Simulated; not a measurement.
**CH4ClNSi: single points with varied inputs**

Aim: run CH4ClNSi under a spread of inputs, and see what each costs and gives.

Computed with an electronic-structure code, Gaussian basis. Level: the settings change from run to run.

## 1. The geometry

An earlier PBE0-D4 in a triple-zeta def2 set relaxation fixed the geometry.

SMILES `Cl[SiH]1CN1`, 8 atoms, charge 0, spin multiplicity 1.

Atoms are counted from 1 here; the program's logs count them from 0.

Bond lengths: Cl1–Si2 2.045 Å, Si2–C3 1.820 Å, Si2–N4 1.691 Å, Si2–H5 1.471 Å, C3–N4 1.507 Å, C3–H6 1.087 Å, C3–H7 1.090 Å, N4–H8 1.007 Å. Angles: Cl1–Si2–C3 118.3°, Cl1–Si2–N4 121.5°, Cl1–Si2–H5 108.4°, C3–Si2–N4 50.7°, C3–Si2–H5 128.4°, N4–Si2–H5 119.1°, Si2–C3–N4 60.2°, Si2–C3–H6 125.6°, Si2–C3–H7 116.2°, N4–C3–H6 114.4°, N4–C3–H7 116.6°, H6–C3–H7 113.1°, Si2–N4–C3 69.1°, Si2–N4–H8 132.3°, C3–N4–H8 118.7°.

## 2. BHLYP/def2-SVPD

Options: D3(BJ) dispersion.

The input, in.yaml:

```yaml
crystal:
  periodic: [false, false, false]
  atoms:
    - {symbol: Cl, position_ang: [-2.271807, 1.056221, -0.416518]}
    - {symbol: Si, position_ang: [-0.303504, 0.566040, -0.675781]}
    - {symbol: C, position_ang: [0.629234, -0.046068, 0.761771]}
    - {symbol: N, position_ang: [0.269524, -0.991899, -0.355129]}
    - {symbol: H, position_ang: [0.202864, 1.287107, -1.854180]}
    - {symbol: H, position_ang: [1.697930, 0.075482, 0.920681]}
    - {symbol: H, position_ang: [0.068373, -0.150893, 1.690658]}
    - {symbol: H, position_ang: [-0.200313, -1.853192, -0.127204]}
basis:
  gaussian: {orbitals: def2-SVPD}
hamiltonian: {xc: {name: BHLYP}, dispersion: d3bj}
output: {forces: true}
```

Started as:

```console
$ dft run in.yaml --threads 2 --pin off --events-out ev --progress --plain --max-ram 4352MiB
```

The program printed, cut to the lines that bear on the results:

```text
Functional definition: BHLYP
  name "BHLYP"
  cite "Becke, J. Chem. Phys. 98, 1372 (1993) doi:10.1063/1.464304"
  cite "Becke, Phys. Rev. A 38, 3098 (1988) doi:10.1103/PhysRevA.38.3098"
  cite "Lee, Yang & Parr, Phys. Rev. B 37, 785 (1988) doi:10.1103/PhysRevB.37.785"
[...]
1187 factors; integrals over basis functions are off by at most 1.0e-3 eV
[...]
mean field -22983.18475742 eV, -844.6164612729 hartree, gradient 3.6e-5 eV, S^2 0.000000; 0 other end points of the search recorded, 0 dependent functions left out
[...]
reference -22983.18493360 eV, -844.6164677477 hartree; 24, 24 occupied and 99, 99 virtual orbitals, 1187 factors
Total energy: -22983.44888427 eV, -844.6261677557 hartree
Atom 0 at    -2.271807     1.056221    -0.416518 Å, force    -0.371723     0.060971     0.059110 eV/Å
Atom 1 at    -0.303504     0.566040    -0.675781 Å, force     0.403935     0.302774    -0.384137 eV/Å
Atom 2 at     0.629234    -0.046068     0.761771 Å, force     0.037737    -0.020727    -0.068433 eV/Å
Atom 3 at     0.269524    -0.991899    -0.355129 Å, force    -0.096351    -0.310812     0.343134 eV/Å
Atom 4 at     0.202864     1.287107    -1.854180 Å, force    -0.079942    -0.071320     0.160969 eV/Å
Atom 5 at     1.697930     0.075482     0.920681 Å, force    -0.027818    -0.007059     0.011689 eV/Å
Atom 6 at     0.068373    -0.150893     1.690658 Å, force     0.027660    -0.051196    -0.030064 eV/Å
Atom 7 at    -0.200313    -1.853192    -0.127204 Å, force     0.106501     0.097368    -0.092268 eV/Å
Dipole moment:     0.062743    -0.025000     0.078627 e Å
```

Run time: 3.3 s. Hardware: 2 threads of Intel Xeon Platinum 8259CL at 2.50GHz, shared host; peak memory 0.27 GiB.

Largest force 0.634 eV/Å, dipole 0.50 D.

## 3. PBE0/pcseg-2

Options: D3(BJ) dispersion.

in.yaml, as its differences from that of step 2:

```diff
@@ -12,4 +12,4 @@
 basis:
-  gaussian: {orbitals: def2-SVPD}
-hamiltonian: {xc: {name: BHLYP}, dispersion: d3bj}
+  gaussian: {orbitals: pcseg-2}
+hamiltonian: {xc: {name: PBE0}, dispersion: d3bj}
 output: {forces: true}
```

Launched as before.

The program printed, cut to the lines that bear on the results:

```text
Functional definition: PBE0
  name "PBE0"
  cite "Adamo & Barone, J. Chem. Phys. 110, 6158 (1999) doi:10.1063/1.478522"
  cite "Perdew, Burke & Ernzerhof, Phys. Rev. Lett. 77, 3865 (1996) doi:10.1103/PhysRevLett.77.3865"
  parent pbe
[...]
1088 factors; their error is unknown
[...]
mean field -22984.49276573 eV, -844.6645296918 hartree, gradient 2.2e-5 eV, S^2 0.000000; 0 other end points of the search recorded, 0 dependent functions left out
[...]
reference -22984.49279939 eV, -844.6645309289 hartree; 24, 24 occupied and 160, 160 virtual orbitals, 1088 factors
Total energy: -22984.64910966 eV, -844.6702752251 hartree
Atom 0 at    -2.271807     1.056221    -0.416518 Å, force     0.019441    -0.007252     0.003732 eV/Å
Atom 1 at    -0.303504     0.566040    -0.675781 Å, force     0.027712    -0.009309    -0.028844 eV/Å
Atom 2 at     0.629234    -0.046068     0.761771 Å, force     0.010980     0.000930     0.023214 eV/Å
Atom 3 at     0.269524    -0.991899    -0.355129 Å, force    -0.070165     0.001954     0.035921 eV/Å
Atom 4 at     0.202864     1.287107    -1.854180 Å, force    -0.008986    -0.006173     0.017729 eV/Å
Atom 5 at     1.697930     0.075482     0.920681 Å, force    -0.040462    -0.001874    -0.009300 eV/Å
Atom 6 at     0.068373    -0.150893     1.690658 Å, force     0.019617    -0.005496    -0.026678 eV/Å
Atom 7 at    -0.200313    -1.853192    -0.127204 Å, force     0.041863     0.027220    -0.015775 eV/Å
Dipole moment:     0.059445    -0.047664     0.092086 e Å
```

Wall time 4.1 s (2 threads of Intel Xeon Platinum 8259CL at 2.50GHz, shared host); peak memory 0.4 GiB.

Largest force 0.079 eV/Å, dipole 0.57 D.

## 4. HSE06/aug-pcseg-2

Set apart from the defaults: multiplicity 3, coordinates scaled by 0.92, D3(BJ) with three-body dispersion.

The input, in.yaml:

```yaml
crystal:
  periodic: [false, false, false]
  atoms:
    - {symbol: Cl, position_ang: [-2.090063, 0.971724, -0.383196]}
    - {symbol: Si, position_ang: [-0.279224, 0.520757, -0.621718]}
    - {symbol: C, position_ang: [0.578895, -0.042383, 0.700829]}
    - {symbol: N, position_ang: [0.247962, -0.912547, -0.326718]}
    - {symbol: H, position_ang: [0.186635, 1.184138, -1.705846]}
    - {symbol: H, position_ang: [1.562095, 0.069444, 0.847027]}
    - {symbol: H, position_ang: [0.062904, -0.138821, 1.555405]}
    - {symbol: H, position_ang: [-0.184288, -1.704937, -0.117027]}
basis:
  gaussian: {orbitals: aug-pcseg-2}
magnetization: {spin_polarized: true, initial_magnetization: 2}
hamiltonian: {xc: {name: HSE06}, dispersion: d3bjatm}
output: {forces: true}
```

Launched as before.

The program printed, cut to the lines that bear on the results:

```text
Functional definition: HSE06
  name "HSE06"
  cite "Heyd, Scuseria & Ernzerhof, J. Chem. Phys. 118, 8207 (2003) doi:10.1063/1.1564060"
  cite "Krukau, Vydrov, Izmaylov & Scuseria, J. Chem. Phys. 125, 224106 (2006) doi:10.1063/1.2404663"
  cite "Heyd & Scuseria, J. Chem. Phys. 120, 7274 (2004) doi:10.1063/1.1668634"
  cite "Ernzerhof & Perdew, J. Chem. Phys. 109, 3313 (1998) doi:10.1063/1.476928"
  cite "Perdew, Burke & Ernzerhof, Phys. Rev. Lett. 77, 3865 (1996) doi:10.1103/PhysRevLett.77.3865"
  parent pbe
[...]
  # The whole range is PBE's own exchange, as in plane waves. The composition of these papers is wPBEh.
[...]
1317 factors; their error is unknown
151 factors; integrals over basis functions are off by at most 1.6e-6 eV
[...]
mean field -22976.51661774 eV, -844.3714116598 hartree, gradient 7.6e-6 eV, S^2 2.006377; 10 other end points of the search recorded, 0 dependent functions left out
[...]
reference -22976.51669638 eV, -844.3714145497 hartree; 25, 23 occupied and 259, 261 virtual orbitals, 1317 factors
Total energy: -22976.64341249 eV, -844.3760712807 hartree
Atom 0 at    -2.090063     0.971724    -0.383196 Å, force    -4.276192     0.689629     0.998048 eV/Å
Atom 1 at    -0.279224     0.520757    -0.621718 Å, force    -2.098701     7.941212    -6.595443 eV/Å
Atom 2 at     0.578895    -0.042383     0.700829 Å, force     1.163749    -2.564282     3.072905 eV/Å
Atom 3 at     0.247962    -0.912547    -0.326718 Å, force     4.157078    -3.480679    -0.061307 eV/Å
Atom 4 at     0.186635     1.184138    -1.705846 Å, force     1.414107     1.277468    -2.178715 eV/Å
Atom 5 at     1.562095     0.069444     0.847027 Å, force     3.920030     1.764124     0.096798 eV/Å
Atom 6 at     0.062904    -0.138821     1.555405 Å, force    -1.510266    -0.959892     3.561264 eV/Å
Atom 7 at    -0.184288    -1.704937    -0.117027 Å, force    -2.769804    -4.667580     1.106450 eV/Å
Dipole moment:     0.150606    -0.355154     0.657196 e Å
```

Run time: 68 s. Hardware: 2 threads of Intel Xeon Platinum 8259CL at 2.50GHz, shared host; peak memory 1.6 GiB.

Largest force 10.534 eV/Å, dipole 3.66 D, ⟨S²⟩ 2.006.

## 5. RPBE/aug-cc-pVTZ

This run has a point charge of 0.50 e beside it, D4 dispersion, high accuracy, the search for lower states set to full.

The input, in.yaml:

```yaml
crystal:
  periodic: [false, false, false]
  atoms:
    - {symbol: Cl, position_ang: [-2.271807, 1.056221, -0.416518]}
    - {symbol: Si, position_ang: [-0.303504, 0.566040, -0.675781]}
    - {symbol: C, position_ang: [0.629234, -0.046068, 0.761771]}
    - {symbol: N, position_ang: [0.269524, -0.991899, -0.355129]}
    - {symbol: H, position_ang: [0.202864, 1.287107, -1.854180]}
    - {symbol: H, position_ang: [1.697930, 0.075482, 0.920681]}
    - {symbol: H, position_ang: [0.068373, -0.150893, 1.690658]}
    - {symbol: H, position_ang: [-0.200313, -1.853192, -0.127204]}
basis:
  gaussian: {orbitals: aug-cc-pVTZ, point_charges: [{charge: 0.50, position_ang: [5.363, 0.840, 0.087]}]}
hamiltonian: {xc: {name: RPBE}, dispersion: d4}
accuracy: high
scf: {lower_state_search: full}
output: {forces: true}
```

Launched as before.

The program printed, cut to the lines that bear on the results:

```text
Functional definition: RPBE
  name "RPBE"
  cite "Hammer, Hansen & Nørskov, Phys. Rev. B 59, 7413 (1999) doi:10.1103/PhysRevB.59.7413"
  cite "Perdew, Burke & Ernzerhof, Phys. Rev. Lett. 77, 3865 (1996) doi:10.1103/PhysRevLett.77.3865"
[...]
4250 factors; integrals over basis functions are off by at most 3.6e-9 eV
[...]
mean field -22992.84218403 eV, -844.9713651549 hartree, gradient 2.4e-8 eV, S^2 0.000000; 0 other end points of the search recorded, 0 dependent functions left out
[...]
reference -22992.84219063 eV, -844.9713653975 hartree; 24, 24 occupied and 260, 260 virtual orbitals, 4250 factors
Total energy: -22993.48010796 eV, -844.9948084268 hartree
Atom 0 at    -2.271807     1.056221    -0.416518 Å, force    -0.441228     0.116654     0.076254 eV/Å
Atom 1 at    -0.303504     0.566040    -0.675781 Å, force    -0.323568     0.682049    -0.430927 eV/Å
Atom 2 at     0.629234    -0.046068     0.761771 Å, force     0.139478     0.043795     0.447310 eV/Å
Atom 3 at     0.269524    -0.991899    -0.355129 Å, force     0.463164    -0.671091    -0.275267 eV/Å
Atom 4 at     0.202864     1.287107    -1.854180 Å, force     0.136242     0.115222    -0.214522 eV/Å
Atom 5 at     1.697930     0.075482     0.920681 Å, force     0.305411     0.015234     0.096340 eV/Å
Atom 6 at     0.068373    -0.150893     1.690658 Å, force    -0.084524     0.011384     0.218296 eV/Å
Atom 7 at    -0.200313    -1.853192    -0.127204 Å, force    -0.188340    -0.304650     0.087913 eV/Å
Dipole moment:    -0.086257    -0.067798     0.071489 e Å
```

Wall time 46 s (2 threads of Intel Xeon Platinum 8259CL at 2.50GHz, shared host); peak memory 2.3 GiB.

Largest force 0.869 eV/Å, dipole 0.63 D.

## 6. PBE-QIDH/def2-mTZVPP

in.yaml, as its differences from that of step 5:

```diff
@@ -12,6 +12,4 @@
 basis:
-  gaussian: {orbitals: aug-cc-pVTZ, point_charges: [{charge: 0.50, position_ang: [5.363, 0.840, 0.087]}]}
-hamiltonian: {xc: {name: RPBE}, dispersion: d4}
-accuracy: high
-scf: {lower_state_search: full}
+  gaussian: {orbitals: def2-mTZVPP}
+hamiltonian: {xc: {name: PBE-QIDH}}
 output: {forces: true}
```

The command is unchanged.

The program printed, cut to the lines that bear on the results:

```text
Functional definition: PBE-QIDH
  name "PBE-QIDH"
  cite "Brémond, Sancho-García, Pérez-Jiménez & Adamo, J. Chem. Phys. 141, 031101 (2014) doi:10.1063/1.4890314"
  cite "Perdew, Burke & Ernzerhof, Phys. Rev. Lett. 77, 3865 (1996) doi:10.1103/PhysRevLett.77.3865"
[...]
1076 factors; integrals over basis functions are off by at most 1.2e-3 eV
[...]
mean field -22971.75910114 eV, -844.1965761493 hartree, gradient 7.4e-6 eV, S^2 0.000000; 0 other end points of the search recorded, 0 dependent functions left out
12 core orbitals not correlated: weight in the atoms' cores, before any rotation towards them, 1.000 or more for the frozen orbitals, at most 0.000 for the correlated occupied ones
reference -22971.75911161 eV, -844.1965765342 hartree; 12, 12 occupied and 93, 93 virtual orbitals, 1076 factors
second order -18.11547262 eV of doubles, -0.00000000 eV of singles
[...]
Total energy: -22977.79760249 eV, -844.4184869807 hartree
Atom 0 at    -2.271807     1.056221    -0.416518 Å, force    -0.110900     0.022438     0.019598 eV/Å
Atom 1 at    -0.303504     0.566040    -0.675781 Å, force     0.206302     0.100346    -0.173897 eV/Å
Atom 2 at     0.629234    -0.046068     0.761771 Å, force     0.052113     0.087701     0.172406 eV/Å
Atom 3 at     0.269524    -0.991899    -0.355129 Å, force    -0.014799    -0.186329     0.041998 eV/Å
Atom 4 at     0.202864     1.287107    -1.854180 Å, force    -0.083406    -0.092735     0.157922 eV/Å
Atom 5 at     1.697930     0.075482     0.920681 Å, force    -0.165864    -0.044258    -0.048064 eV/Å
Atom 6 at     0.068373    -0.150893     1.690658 Å, force     0.073087    -0.024226    -0.151941 eV/Å
Atom 7 at    -0.200313    -1.853192    -0.127204 Å, force     0.043467     0.137063    -0.018022 eV/Å
Dipole moment:     0.059838    -0.040044     0.082507 e Å
```

Wall time 7 s (2 threads of Intel Xeon Platinum 8259CL at 2.50GHz, shared host); peak memory 0.3 GiB.

Largest force 0.288 eV/Å, dipole 0.53 D.

[end of part 1 of 2]
